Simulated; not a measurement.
# HfSiO4: one candidate of a structure search, part 4 of 4

Aim: relax a trial structure of HfSiO4 and see where it ends, then test the end with a random kick.

DFT PBE, scalar-relativistic, plane waves, PAW. The steps go on from the part before.

### Step 6. Random kick, then relaxation

Atoms are moved at random (σ = 0.15 Å a coordinate) and the cell is strained at random (σ = 1.5 % a component).

The input, input.yaml:

```yaml
crystal:
  lattice:
    - [0.0024089121, 4.1327217192, 4.0890178082]
    - [4.1126331928, 4.1701854322, -0.0350548009]
    - [-3.9990419491, 8.2618344217, -4.0878177036]
  atoms:
    - { symbol: Hf, position: [-0.0180577239, 0.0186366806, 0.9903316726] }
    - { symbol: Hf, position: [0.470428672, 0.5201190597, 0.5030590833] }
    - { symbol: Si, position: [0.139446577, 0.1068553308, 0.6416296461] }
    - { symbol: Si, position: [0.6097846904, 0.6523208166, 0.1260376525] }
    - { symbol: O, position: [0.2706782729, 0.8225207266, 0.5682462161] }
    - { symbol: O, position: [0.7896736189, 0.3627713669, 0.059906474] }
    - { symbol: O, position: [0.0817917581, 0.0431916204, 0.7727923996] }
    - { symbol: O, position: [0.5531826507, 0.5723954268, 0.2981240172] }
    - { symbol: O, position: [0.7897652075, 0.363775269, 0.5903969041] }
    - { symbol: O, position: [0.3760187816, 0.7311354602, 0.0818496416] }
    - { symbol: O, position: [0.3667956424, 0.2756938082, 0.5638108596] }
    - { symbol: O, position: [0.8204918523, 0.7805844344, 0.0538154334] }
basis:
  ecutwfc: 420
kpoints:
  mp_grid: { grid: [4, 4, 4] }
hamiltonian:
  xc: pbe
scf:
  occupations: { method: gaussian, width: 0.1 }
  lower_state_search: "off"
output:
  forces: true
  stress: true
  eigenvalues: true
relax:
  adjacent_minimum: "off"
  f_tol: 0.025
  max_steps: 60
  cell: { stress_tol: 0.25 }
```

On the command line:

```bash
$ dft run input.yaml --threads 1 --pin off --max-ram 2560MiB --backend cpu --events-out ev --progress --plain --runs-dir out
```

Output:

```text
Warning: RAYON_NUM_THREADS=1 ignored (pool sized by the plan → 1); use --threads N
Engine: dft, x86_64-unknown-linux-gnu
Pseudopotentials: kind: paw
Pseudopotential: Hf, paw, valence charge 26, recommended cutoff 420 eV (normal), Hf.paw
Pseudopotential: Si, paw, valence charge 4, recommended cutoff 420 eV (normal), Si.paw
Pseudopotential: O, paw, valence charge 6, recommended cutoff 420 eV (normal), O.paw
Functional definition: PBE
  parameter kappa = 0.804
  parameter beta = 0.06672455060314922
  exchange = pbe_x(kappa = kappa, mu = beta*pi^2/3)
  correlation = pbe_c(beta = beta)
Crystal: 12 atoms, lattice volume = 277.145 Å³
Basis set: ecut = 420 eV, 5433 PW (Γ), exchange–correlation on 80×80×144 points (8 copies of the dense FFT grid, shifted against one another)
Bands: 66, of which v1, the nominal top of the filled ones, is band 54 counted from 1 (53 counted from 0)
Symmetry: 1 space group operations
Space group: P1 (ITA 1), of the structure as read, at distance tolerance 6.5e-5 Å
k-points: 36 of 64 (time reversal used)
Non-local potential: Hf, projectors of the file, l = 0: 3, l = 1: 2, l = 2: 2, l = 3: 3
Non-local potential: Si, projectors of the file, l = 0: 2, l = 1: 2, l = 2: 2
Non-local potential: O, projectors of the file, l = 0: 2, l = 1: 2, l = 2: 1
PAW form: soft (Blöchl's): semilocal exchange-correlation on the pseudo side does not see the compensation charge
PAW one-centre angular grid: Hf, 590 points (default); XC on 64 Gauss nodes
PAW one-centre angular grid: Si, 110 points (default); XC on 64 Gauss nodes
PAW one-centre angular grid: O, 110 points (default); XC on 64 Gauss nodes
Initial density: superposition of atomic densities (neutral atoms: chi_scale 0, normalization atom), corrected by the library's trained network
Initial wavefunctions: pseudopotential atomic-orbital guess
Functional: x = pbe(κ = 0.804, μ = 0.2195149727645171), c = pbe(β = 0.06672455060314922)
SCF iter   1: F=—  HF=-37258.565098 eV  |F-HF|=—  |Δ(HF+E_count)|=         —  Δρ=4.88e-3  dr2=1.16e-1  ethr=1.77e-3  ⟨swp⟩=7.2  Hψ=10772  notcnv=0
preconditioner: auto → Resta (q_TF=auto, 2.332 Å⁻¹)  ε∞=3.2  [insulator: Δε(μ)=3.506 eV  Ē_g=14.915 eV  σ=0.100 eV  W_gap=1.00  n_scr=60 (ndim 8)  ℏωp=22.1 eV  f_vac=0.434  D(μ)=0.00/eV (n_scr^D=0)  ε∞_Penn≈3.2  vacuum switching on, ρ_ref=1.6e-2 e/Å³]
SCF iter   2: F=—  HF=-37258.542270 eV  |F-HF|=—  |Δ(HF+E_count)|=   2.28e-2  Δρ=2.36e-3  dr2=1.82e-2  ethr=1.07e-4  ⟨swp⟩=2.0  Hψ=3826  notcnv=0  defer=185
SCF iter   3: F=—  HF=-37258.541415 eV  |F-HF|=—  |Δ(HF+E_count)|=   8.55e-4  Δρ=1.04e-3  dr2=3.75e-3  ethr=1.69e-5  ⟨swp⟩=2.0  Hψ=3687  notcnv=0  defer=185
SCF iter   4: F=—  HF=-37258.541500 eV  |F-HF|=—  |Δ(HF+E_count)|=   8.49e-5  Δρ=4.35e-4  dr2=4.33e-4  ethr=3.48e-6  ⟨swp⟩=2.0  Hψ=3708  notcnv=0  defer=185
SCF iter   5: F=—  HF=-37258.541667 eV  |F-HF|=—  |Δ(HF+E_count)|=   1.68e-4  Δρ=2.38e-4  dr2=1.33e-4  ethr=4.01e-7  ⟨swp⟩=2.0  Hψ=3710  notcnv=0  defer=185
SCF iter   6: F=—  HF=-37258.541650 eV  |F-HF|=—  |Δ(HF+E_count)|=   1.75e-5  Δρ=5.52e-5  dr2=7.69e-6  ethr=1.23e-7  ⟨swp⟩=2.0  Hψ=3709  notcnv=0  defer=185
SCF iter   7: F=—  HF=-37258.541824 eV  |F-HF|=—  |Δ(HF+E_count)|=   1.74e-4  Δρ=2.74e-5  dr2=1.76e-6  ethr=7.12e-9  ⟨swp⟩=2.0  Hψ=4273  notcnv=0  defer=188
SCF iter   8: F=—  HF=-37258.541824 eV  |F-HF|=—  |Δ(HF+E_count)|=   1.09e-7  Δρ=7.30e-6  dr2=1.26e-7  ethr=1.63e-9  ⟨swp⟩=2.0  Hψ=3852  notcnv=0  defer=189
SCF iter   9: F=-37258.541824 eV  HF=-37258.541824 eV  |F-HF|=6.45e-9  |Δ(HF+E_count)|=   4.73e-8  Δρ=3.09e-6  dr2=1.95e-8  ethr=9.26e-11  ⟨swp⟩=12.4  Hψ=10361  notcnv=0
SCF 1 converged in 9 iterations: F = -37258.541824 eV  dr2 = 1.95e-8
relax step   1: F+E_penalty+E_count = -37258.54182373 eV  Δ(F+E_penalty+E_count) = +0.000e0 eV  max|allowed force component| = 2.656e1 eV/Å  Δτ_max = 0.0000 Å  P = +14.864 GPa  Ω = 277.145 Å³  (9 SCF iters, dr2 threshold 1.00e-7 eV, accepted)
[... from here on, the SCF cycles and remarks between the steps are left out ...]
relax step   2: F+E_penalty+E_count = -37267.63693502 eV  Δ(F+E_penalty+E_count) = -9.095e0 eV  max|allowed force component| = 1.011e1 eV/Å  Δτ_max = 0.1948 Å  P = +4.330 GPa  Ω = 274.451 Å³  energy of the carried Pulay correction = +6.678e-3 eV  (9 SCF iters, dr2 threshold 1.20e-6 eV, accepted)
relax step   3: F+E_penalty+E_count = -37269.61819609 eV  Δ(F+E_penalty+E_count) = -1.981e0 eV  max|allowed force component| = 3.722e0 eV/Å  Δτ_max = 0.1592 Å  P = +2.032 GPa  Ω = 275.063 Å³  energy of the carried Pulay correction = +5.154e-3 eV  (9 SCF iters, dr2 threshold 1.20e-6 eV, accepted)
relax step   4: F+E_penalty+E_count = -37270.36979892 eV  Δ(F+E_penalty+E_count) = -7.516e-1 eV  max|allowed force component| = 2.802e-1 eV/Å  Δτ_max = 0.2000 Å  P = +0.276 GPa  Ω = 279.837 Å³  energy of the carried Pulay correction = -6.608e-3 eV  (8 SCF iters, dr2 threshold 1.20e-6 eV, accepted)
relax step   5: F+E_penalty+E_count = -37270.40452564 eV  Δ(F+E_penalty+E_count) = -3.473e-2 eV  max|allowed force component| = 5.353e-2 eV/Å  Δτ_max = 0.0702 Å  P = -0.070 GPa  Ω = 281.225 Å³  energy of the carried Pulay correction = -9.990e-3 eV  (7 SCF iters, dr2 threshold 1.20e-6 eV, accepted)
relax step   6: F+E_penalty+E_count = -37270.40646796 eV  Δ(F+E_penalty+E_count) = -1.942e-3 eV  max|allowed force component| = 4.369e-3 eV/Å  Δτ_max = 0.0500 Å  P = -0.009 GPa  Ω = 281.274 Å³  energy of the carried Pulay correction = -1.011e-2 eV  (7 SCF iters, dr2 threshold 1.79e-7 eV, accepted)
relax step   7: F+E_penalty+E_count = -37270.41698804 eV  Δ(F+E_penalty+E_count) = -1.052e-2 eV  max|allowed force component| = 3.872e-3 eV/Å  Δτ_max = 0.0000 Å  P = +0.007 GPa  Ω = 281.274 Å³  stress off target by 6.79e-2 GPa  SCF on the basis re-selected at this cell (its energy is not comparable with the rows above)  (6 SCF iters)
basis re-selected at this cell: Δ(F+E_penalty+E_count) = -1.052e-2 eV, ΔP = +0.016 GPa vs the last step (what re-selecting the basis moved, of the pressure what is left beyond the Pulay correction that the steps carried, after the strain that the cell walked since its last selection, with what the two solves' SCF thresholds leave and, on support functions, any second-order correction that the steps lacked; it is no measure of the basis error at this ecutwfc). This SCF's stress stands 6.79e-2 GPa from its target on what of the cell is left free (relax.cell.stress_tol is 2.50e-1 GPa) and its largest allowed force component is 3.87e-3 eV/Å (relax.f_tol is 2.50e-2 eV/Å): within both
SCF converged after 6 iterations
Free energy (F): -37270.416988 eV
Harris-Foulkes:  -37270.416988 eV  (|F-HF|=4.16e-9)
Internal energy: -37270.416988 eV  (E = F + TS)
E sigma→0 (E₀):  -37270.416988 eV
Fermi energy:    3.099438 eV
--- Per-component energies (eV) ---
  E_band       = -1157.526598
  E_kinetic    = 2341.296284
  E_local      = -23965.246871  (includes V_loc(G=0)·N_el)
  E_nonlocal   = -2052.304571
  E_hartree    = 10673.523661
  E_xc         = -1299.720757
  E_vxc        = -1377.203390  (∫ρ·V_xc dr)
  E_paw        = -16151.291501  (= ΣΔE_a)
  E_vpaw       = 2548.865418  (= ΣTr[D̂ρ^β])
  E_aug_tail   = 0.020240  (compensation charges beyond the density's cutoff)
  E_ewald      = -6816.693472
  E_smearing   = -0.000000  (= −TS)
  E_closure    = 0.000000  (closes the sum)
  Σ components = -37270.416988   (vs F -37270.416988, Δ=0.00e0)
--- Forces (eV/Å), atoms counted from 1 ---
  atom   1  Hf    -0.00165762     0.00007841     0.00067130
  atom   2  Hf     0.00103318     0.00005262    -0.00071350
  atom   3  Si    -0.00016227    -0.00125387     0.00134425
  atom   4  Si    -0.00057934     0.00088410    -0.00150336
  atom   5  O     -0.00302317     0.00387618     0.00106254
  atom   6  O      0.00329819     0.00024709    -0.00165140
  atom   7  O      0.00144402     0.00007639    -0.00061302
  atom   8  O      0.00246716    -0.00242064     0.00091667
  atom   9  O     -0.00316199    -0.00204943     0.00331868
  atom  10  O      0.00090165     0.00188031     0.00013335
  atom  11  O     -0.00033217    -0.00045809    -0.00152216
  atom  12  O     -0.00023191    -0.00086252    -0.00148370
  max |Σ_I F_I| component: 5.05e-5 eV/Å
--- Stress (GPa, compression-positive) ---
        0.032585      -0.040723       0.034324
       -0.040723      -0.028963       0.010495
        0.034324       0.010494       0.017553
  P = ⅓ Tr σ = 0.0071 GPa (0.071 kbar)
--- Band table (eV; the first three rows and the last of 36) ---
  k-point 0: bands = ["-59.1046", "-59.1045", "-28.0293", "-28.0273", "-28.0261", "-28.0257", "-28.0253", "-28.0240", "-17.1159", "-16.9096", "-15.8090", "-15.5414", "-15.5409", "-15.5403", "-15.5370", "-15.5361", "-9.0694", "-9.0093", "-8.9643", "-8.9559", "-8.9555", "-8.9535", "-8.9532", "-8.9529", "-8.9529", "-8.9520", "-8.9518", "-8.9516", "-8.9514", "-8.9513", "-5.5783", "-5.3111", "-3.5261", "-3.1584", "-3.1541", "-3.0009", "-2.9978", "-2.9939", "-1.5534", "-1.5478", "-1.4889", "-1.4872", "-1.2811", "-1.2759", "-1.2723", "-0.9739", "-0.5696", "-0.5673", "-0.0770", "-0.0693", "0.7099", "0.7114", "0.7136", "0.7141", "5.4789", "6.8822", "7.1710", "7.1768", "7.2830", "7.2930", "7.5836", "8.1851", "8.3420", "8.3552", "8.3599", "8.4968"]
[... 3 lines left out ...]
--- Relaxed structure (6 steps of the walk, 6 accepted, 1 SCFs on fresh bases) ---
  F+E_penalty+E_count = -37270.41698804 eV   max|allowed force component| = 3.872e-3 eV/Å   (the final SCF, on the basis selected at the relaxed cell)
  cell:  # Å, volume = 281.2743 Å³
    - [0.0009023571126322051, 4.132066281427498, 4.125578906575516]
    - [4.126973486502201, 4.135728987909254, -0.0027356694469482384]
    - [-4.115467846793545, 8.262644715838691, -4.124969341112332]
  atoms:
    - { symbol: Hf, position: [0.004344522868860001, -0.005222299783571971, 1.000120684237941] }
    - { symbol: Hf, position: [0.49522006263144, 0.5056912290648498, 0.500145934200192] }
    - { symbol: Si, position: [0.12050391223747747, 0.13037970781645264, 0.6249020026775522] }
    - { symbol: Si, position: [0.6297220927387235, 0.6193829969855696, 0.1249510654959004] }
    - { symbol: O, position: [0.2878665102324855, 0.8485074223491298, 0.5646016108945824] }
    - { symbol: O, position: [0.8019568050691498, 0.33197077275307774, 0.07012527667626572] }
    - { symbol: O, position: [0.06928856189717181, 0.06653553507964421, 0.7962715138074896] }
    - { symbol: O, position: [0.5693506346595737, 0.5665874678842776, 0.29634516656821025] }
    - { symbol: O, position: [0.8320025134702834, 0.3059205458810495, 0.5708433373656135] }
    - { symbol: O, position: [0.3457500306791017, 0.7891571121826882, 0.0662983610677219] }
    - { symbol: O, position: [0.2924839439443744, 0.30094891117559575, 0.5681273708427221] }
    - { symbol: O, position: [0.8015104094713597, 0.7901405988112372, 0.06726767626580846] }
```

Run time: 8.1 min. Hardware: 1 thread of Intel Xeon at 2.70GHz, shared host; peak memory 0.81 GiB.

The steps of the relaxation:

| step | energy from step 1 (eV/cell) | largest force component (eV/Å) | pressure (GPa) | volume (Å³) |
| --- | --- | --- | --- | --- |
| 1 | 0.0000 | 26.5556 | 14.86 | 277.14 |
| 2 | -9.0951 | 10.1083 | 4.33 | 274.45 |
| 3 | -11.0764 | 3.7223 | 2.03 | 275.06 |
| 4 | -11.8280 | 0.2802 | 0.28 | 279.84 |
| 5 | -11.8627 | 0.0535 | -0.07 | 281.22 |
| 6 | -11.8646 | 0.0044 | -0.01 | 281.27 |
| 7 | -11.8752 | 0.0039 | 0.01 | 281.27 |

Step 1 is the start. Step 7 repeats the geometry before it on a plane-wave basis chosen anew for that cell, so its energy need not be comparable with the rows above.

|  | before | after | change |
| --- | --- | --- | --- |
| a (Å) | 5.814 | 5.839 | +0.4 % |
| b (Å) | 5.857 | 5.843 | -0.2 % |
| c (Å) | 10.048 | 10.111 | +0.6 % |
| α (°) | 72.04 | 73.07 | +1.4 % |
| β (°) | 72.65 | 73.14 | +0.7 % |
| γ (°) | 59.85 | 59.95 | +0.2 % |
| volume (Å³/atom) | 23.10 | 23.44 | +1.5 % |
| shortest distance (Å) | 1.244 | 1.633 | +31.3 % |
| space group (0.01 Å) | P1 | P1 | same |

Change from the reference: +0.1 meV/atom, -0.0 % in volume. At a tolerance of 0.1 Å, which suits this loose relaxation, its space group is Cc.

### Step 7. Outcome

The summary covers parts 1 to 4. Changes of volume or cell count from the first structure of part 1.

```
                                                              quantity                                                                      value
                                symmetry at the end (tolerance 0.02 Å)                                                space group F-43m (No. 216)
                                                     conventional cell  a = 8.256 Å, b = 8.256 Å, c = 8.256 Å, α = 90.00°, β = 90.00°, γ = 90.00°
                                                                volume                                                              23.45 Å³/atom
energy over the elements (uncorrected; H, N, O, F and Cl as molecules)                                                              -3.03 eV/atom
                                                       gap on the mesh                                                                    4.76 eV
```

The symmetry goes from space group C222_1 (No. 20) to space group F-43m (No. 216), and the volume per atom grows by 97.9 % from the first guess. It lies below the elements, which doesn't yet make it stable: competing phases were not computed in this session. The kick test gives no clear verdict at this accuracy. Spin-orbit coupling is left out, which matters for the bands of Hf. Where forces pass 15 eV/Å atoms stand far too close, the PAW spheres overlap strongly and those numbers are rough.
